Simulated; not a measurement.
**LuH2 (Fm-3m): relaxation of cell and ions, by script**

What cell does LuH2 (Fm-3m) relax to? A script is to give a relaxation of cell and ions; the system is LuH2 (Fm-3m).

Computed with the Python package of the program. Level of theory: DFT PBEsol, plane waves, PAW.

**Measured values to compare with.**

“Stabilization of High‐Pressure Phase of Face‐Centered Cubic Lutetium Trihydride at Ambient Conditions”, 2024, pmc:11304239 reports, for a powder of LuH2: lattice constant a 5.036 ± 0.001 Å.

The results are compared with them further down.

## Step 1: The structure

It takes space group Fm-3m (No. 225, cubic). The conventional cell has a = 5.033 Å, b = 5.033 Å, c = 5.033 Å, α = 90.00°, β = 90.00°, γ = 90.00°. Lu (site symmetry m-3m) has 8 H at 2.18 Å as nearest neighbours. Around H (site symmetry -43m) lie 4 Lu at 2.18 Å.

The script holds or builds the structure itself.

## Step 2: The code

vcrelax.py reads:

```python
# -*- coding: utf-8 -*-
"""Cell relaxation of LuH2."""

from dataclasses import dataclass
import logging
import sys
import warnings

import dft as az
from ase.data import atomic_numbers
import matplotlib.pyplot as plt
import numpy as np
from pymatgen.core import Lattice, Structure
from pymatgen.io.ase import AseAtomsAdaptor
import spglib

logging.basicConfig(stream=sys.stdout, format="[%(levelname)s] %(message)s")
log = logging.getLogger("run")
log.setLevel(logging.INFO)


@dataclass
class Options:
    scf_tol: float = 1e-07
    n_empty: int = 8
    functional: str = "pbesol"
    smearing: str = "Fermi-Dirac"
    sigma: float = 0.15


opts = Options()

def edges_and_angles(cell):
    cell = np.asarray(cell)
    a, b, c = np.linalg.norm(cell, axis=1)
    cosines = cell[1] @ cell[2] / (b * c), cell[0] @ cell[2] / (a * c), cell[0] @ cell[1] / (a * b)
    return (a, b, c, *np.degrees(np.arccos(cosines)))


def main():
    warnings.simplefilter("ignore", az.DeckWarning)

    pmg_structure = Structure(
        Lattice([[0.0, 2.5165, 2.5165], [2.5165, 0.0, 2.5165], [2.5165, 2.5165, 0.0]]),
        ["Lu", "H", "H"],
        [
            [0.0, 0.0, 0.0],
            [0.25, 0.25, 0.25],
            [0.75, 0.75, 0.75],
        ],
    )
    structure = az.Crystal.from_ase(AseAtomsAdaptor.get_atoms(pmg_structure))

    # every cell quantity that the symmetry leaves free
    job = (
        structure.calculation()
        .eigensolver("davidson", mixed_precision=False)
        .scf(tolerance=opts.scf_tol, extra_bands=opts.n_empty)
        .kpoints(6, center="gamma")
        .basis(35 * az.Ry)
        .functional(opts.functional)
        .occupations(opts.smearing, width=opts.sigma)
        .relax(cell=True, stress_tolerance=0.05)
    )
    steps = []


    def collect(event):
        if event["event"] == "relax_step":
            steps.append(event["data"])


    out = job.session().plan().execute(on_event=collect)
    r = out.report
    for s in steps:
        flag = "" if s["accepted"] else "  (rejected)"
        log.info("step %2d  E = %.5f eV  largest force component = %.4f eV/A%s" % (s["step"], s["lagrangian_ev"], s["allowed_force_max_ev_ang"], flag))

    first, last = steps[0], steps[-1]
    symbols = [site.symbol for site in out.lattice.sites]
    log.info(f"energy gained {first['lagrangian_ev'] - last['lagrangian_ev']:.4f} eV in {len(steps) - 1} steps")
    for label, vectors in (("before", first["cell_ang"]), ("after", out.lattice.cell_ang)):
        print(label, "a b c (A) {:.4f} {:.4f} {:.4f}  angles {:.2f} {:.2f} {:.2f}".format(*edges_and_angles(vectors)), f" V = {abs(np.linalg.det(vectors)):.3f} A^3")
    print("final stress xx yy zz (GPa, compression positive):", np.round(np.diag(r["stress_gpa"]), 3) + 0.0)

    fractions = [site.position_frac for site in out.lattice.sites]
    numbers = [atomic_numbers[s] for s in symbols]
    for tolerance in (1e-3, 1e-2, 1e-1):
        print(f"space group at {tolerance} A:", spglib.get_spacegroup((out.lattice.cell_ang, fractions, numbers), symprec=tolerance))

    log.info("relaxed fractional positions")
    for site in out.lattice.sites:
        print(f"  {site.symbol:2s}", " ".join(f"{v % 1:8.5f}" for v in np.round(site.position_frac, 5)))

    fig, (top, bottom) = plt.subplots(2, 1, sharex=True, figsize=(4.5, 4))
    top.plot([s["lagrangian_ev"] - last["lagrangian_ev"] for s in steps], "o-")
    top.set_ylabel("E - E(final) (eV)")
    bottom.semilogy([max(s["allowed_force_max_ev_ang"], 1e-6) for s in steps], "s-")
    bottom.set(xlabel="step", ylabel="largest force (eV/A)")
    fig.tight_layout()
    fig.savefig("relax.png", dpi=100)

    n_atoms = len(r["lattice"]["sites"])
    print("F =", round(r["free_energy_ev"], 4), "eV for", n_atoms, "atoms")
    print("E(sigma -> 0) =", round(r["energy_sigma0_ev"], 4), "eV, TS =", round(r["entropy_ts_ev"], 5), "eV")
    print("closed by", r["closed_by"], "after", r["n_iterations"], "iterations")


if __name__ == "__main__":
    main()
```

## Step 3: The run

Started as:

```
> python vcrelax.py
```

Standard output:

```text
[INFO] step  1  E = -14644.95217 eV  largest force component = 0.0000 eV/A
[INFO] step  2  E = -14644.89649 eV  largest force component = 0.0000 eV/A  (rejected)
[INFO] step  3  E = -14644.97017 eV  largest force component = 0.0000 eV/A
[INFO] step  4  E = -14644.97047 eV  largest force component = 0.0000 eV/A
[INFO] step  5  E = -14644.97015 eV  largest force component = 0.0000 eV/A
[INFO] energy gained 0.0180 eV in 4 steps
before a b c (A) 3.5589 3.5589 3.5589  angles 60.00 60.00 60.00  V = 31.873 A^3
after a b c (A) 3.5067 3.5067 3.5067  angles 60.00 60.00 60.00  V = 30.491 A^3
final stress xx yy zz (GPa, compression positive): [-0.024 -0.024 -0.024]
space group at 0.001 A: Fm-3m (225)
space group at 0.01 A: Fm-3m (225)
space group at 0.1 A: Fm-3m (225)
[INFO] relaxed fractional positions
  Lu  0.00000  0.00000  0.00000
  H   0.25000  0.25000  0.25000
  H   0.75000  0.75000  0.75000
F = -14644.9702 eV for 3 atoms
E(sigma -> 0) = -14644.9494 eV, TS = 0.04157 eV
closed by deck_thresholds after 2 iterations
```

Run time: 10 s. Hardware: 1 thread of Intel Xeon Platinum 8488C (Sapphire Rapids), shared host; peak memory 0.48 GiB.

Lines on the test bed's own set-up are left out of the output.

## Step 4: Size and end state of the run

From the engine's report, whether the script printed it or not:

```
                                    item         value
                       SCF cycles in all            28
                         k-points solved            16
                             plane waves           725
                                   bands            22
                       valence electrons            27
                        free energy (eV)  -14644.97015
                        Fermi level (eV)        13.833
pressure (GPa; positive when compressed)         -0.02
```

## Step 5: Path of the relaxation

The steps of the relaxation:

| step | energy from step 1 (eV/cell) | largest force component (eV/Å) | pressure (GPa) | volume (Å³) |
| --- | --- | --- | --- | --- |
| 1 | 0.0000 | 0.0000 | -4.00 | 31.87 |
| 2 | 0.0557 | 0.0000 | 10.07 | 27.94 |
| 3 | -0.0180 | 0.0000 | -0.51 | 30.65 |
| 4 | -0.0183 | 0.0000 | -0.01 | 30.49 |
| 5 | -0.0180 | 0.0000 | -0.02 | 30.49 |

Step 1 is the start. Step 5 repeats the geometry before it on a plane-wave basis chosen anew for that cell, so its energy need not be comparable with the rows above. Step 2 was tried and not accepted.

Lengths and angles in the start's conventional setting:

|  | before | after | change |
| --- | --- | --- | --- |
| a (Å) | 5.033 | 4.959 | -1.5 % |
| b (Å) | 5.033 | 4.959 | -1.5 % |
| c (Å) | 5.033 | 4.959 | -1.5 % |
| volume (Å³/atom) | 10.62 | 10.16 | -4.3 % |
| shortest distance (Å) | 2.179 | 2.147 | -1.5 % |
| space group (0.01 Å) | Fm-3m | Fm-3m | same |

The run keeps the 48 symmetry operations of the start, so it could not have lowered the symmetry.

## Step 6: The command-line twin

The engine's input of that run, saved to a file, gives the whole log.

input.yaml reads:

```yaml
crystal:
  lattice:
    - [0.0, 2.5165, 2.5165]
    - [2.5165, 0.0, 2.5165]
    - [2.5165, 2.5165, 0.0]
  atoms:
    - { symbol: Lu, position: [0.0, 0.0, 0.0] }
    - { symbol: H, position: [0.25, 0.25, 0.25] }
    - { symbol: H, position: [0.75, 0.75, 0.75] }
basis:
  ecutwfc: 476.1992593048
kpoints:
  mp_grid: { grid: [6, 6, 6], shift: [0.0, 0.0, 0.0] }
hamiltonian:
  xc: pbesol
scf:
  n_extra_bands: 8
  convergence: { dr2_threshold: 1.0e-07 }
  occupations: { method: fermi_dirac, width: 0.15 }
  eigensolver: { kind: davidson, mixed_precision: false }
relax:
  cell: { stress_tol: 0.05 }
```

Started as:

```
> dft run input.yaml --threads 1 --pin off --max-ram 3072MiB --backend cpu --events-out ev --progress --plain --runs-dir out
```

Standard output, shortened:

```text
Warning: relax.cell: scf.convergence.dr2_threshold = 1e-7 eV (the SCF's general default) is looser than the 3e-10 eV advised for a relaxation that steers and ends on the stress (1e-10 eV for each atom of the cell: 3). What an SCF threshold leaves in a stress goes as its square root, and [...]
Warning: RAYON_NUM_THREADS=1 ignored (pool sized by the plan → 1); use --threads N
[...]
scf.n_extra_bands = 8 over 14 filled bands (N_el = 27.0): the run solves 22 bands
[...]
Pseudopotentials: kind: paw
Pseudopotential: Lu, paw, valence charge 25, recommended cutoff 420 eV (normal), Lu.paw
Pseudopotential: H, paw, valence charge 1, recommended cutoff 420 eV (normal), H.paw
Functional definition: PBEsol
[...]
Crystal: 3 atoms, lattice volume = 31.873 Å³
Basis set: ecut = 476.1992593048 eV, 749 PW (Γ), exchange–correlation on 54×54×54 points (8 copies of the dense FFT grid, shifted against one another)
Bands: 22, of which v1, the nominal top of the filled ones, is band 14 counted from 1 (13 counted from 0)
Symmetry: 48 space group operations
[...]
Fermi energy:    13.833276 eV
[...]
--- Forces (eV/Å), atoms counted from 1 ---
  atom   1  Lu    -0.00000000     0.00000000    -0.00000000
  atom   2  H      0.00000000     0.00000000     0.00000000
  atom   3  H     -0.00000000    -0.00000000    -0.00000000
[...]
--- Stress (GPa, compression-positive) ---
       -0.024174       0.000000       0.000000
        0.000000      -0.024174       0.000000
        0.000000       0.000000      -0.024174
  P = ⅓ Tr σ = -0.0242 GPa (-0.242 kbar)
--- Relaxed structure (4 steps of the walk, 3 accepted, 1 SCFs on fresh bases) ---
  F+E_penalty+E_count = -14644.97015067 eV   max|allowed force component| = 5.662e-19 eV/Å   (the final SCF, on the basis selected at the relaxed cell)
  cell:  # Å, volume = 30.4909 Å³
    - [7.165365720001444e-35, 2.479589846140455, 2.479589846140455]
    - [2.479589846140455, 6.369216242377467e-35, 2.479589846140455]
    - [2.479589846140455, 2.479589846140455, 1.7833802115134564e-34]
  atoms:
    - { symbol: Lu, position: [-2.1951799707719543e-36, -3.606930598387102e-35, 6.44800055961352e-36] }
    - { symbol: H, position: [0.24999999999999997, 0.24999999999999997, 0.24999999999999997] }
    - { symbol: H, position: [0.7499999999999999, 0.7499999999999999, 0.7499999999999999] }
```

Wall time 5 s (1 thread of Intel Xeon Platinum 8488C (Sapphire Rapids), shared host); peak memory 0.35 GiB.

Script and command line differ by 0.000 meV in the energy.

## Step 7: Results

```
                                         quantity                                                                      value
                                      free energy                                        -14644.9702 eV (-4881.6567 eV/atom)
                          moves of the relaxation                                                                          2
energy gained (ahead of the last change of basis)                                                               6.1 meV/atom
                     last largest force component                                                                0.0000 eV/Å
                        relaxed conventional cell  a = 4.959 Å, b = 4.959 Å, c = 4.959 Å, α = 90.00°, β = 90.00°, γ = 90.00°
                           space group at the end                                                                      Fm-3m
```

In words: A measured lattice constant a of LuH2 is 5.036 Å (powder; “Stabilization of High‐Pressure Phase of Face‐Centered Cubic Lutetium Trihydride at Ambient Conditions”, 2024, pmc:11304239); the calculated 4.959 Å misses it by -1.5 %. 2 values of this kind are on record (5.033 to 5.036 Å); this one was drawn at random, those with a stated uncertainty first. That is the cell relaxed with PBEsol, without thermal expansion or zero-point motion. Over 2 moves the cell shrank by 4.3 % in volume, and the space group stayed Fm-3m. Notes:
- Forces vanish by symmetry, so the ions can't move, and the end may be a saddle.
- For a metal this k-point mesh is coarse: on a finer one energies can move by several to tens of meV an atom and pressures by half a GPa or more, differences at one mesh by less.
- Energies along a relaxation are free energies. Rows at an unchanged volume are solved on a plane-wave basis chosen afresh for that cell, so the energy jumps there and such rows are no steps of the walk.
- Edges and angles that the script prints are those of the cell as typed, here a primitive one.
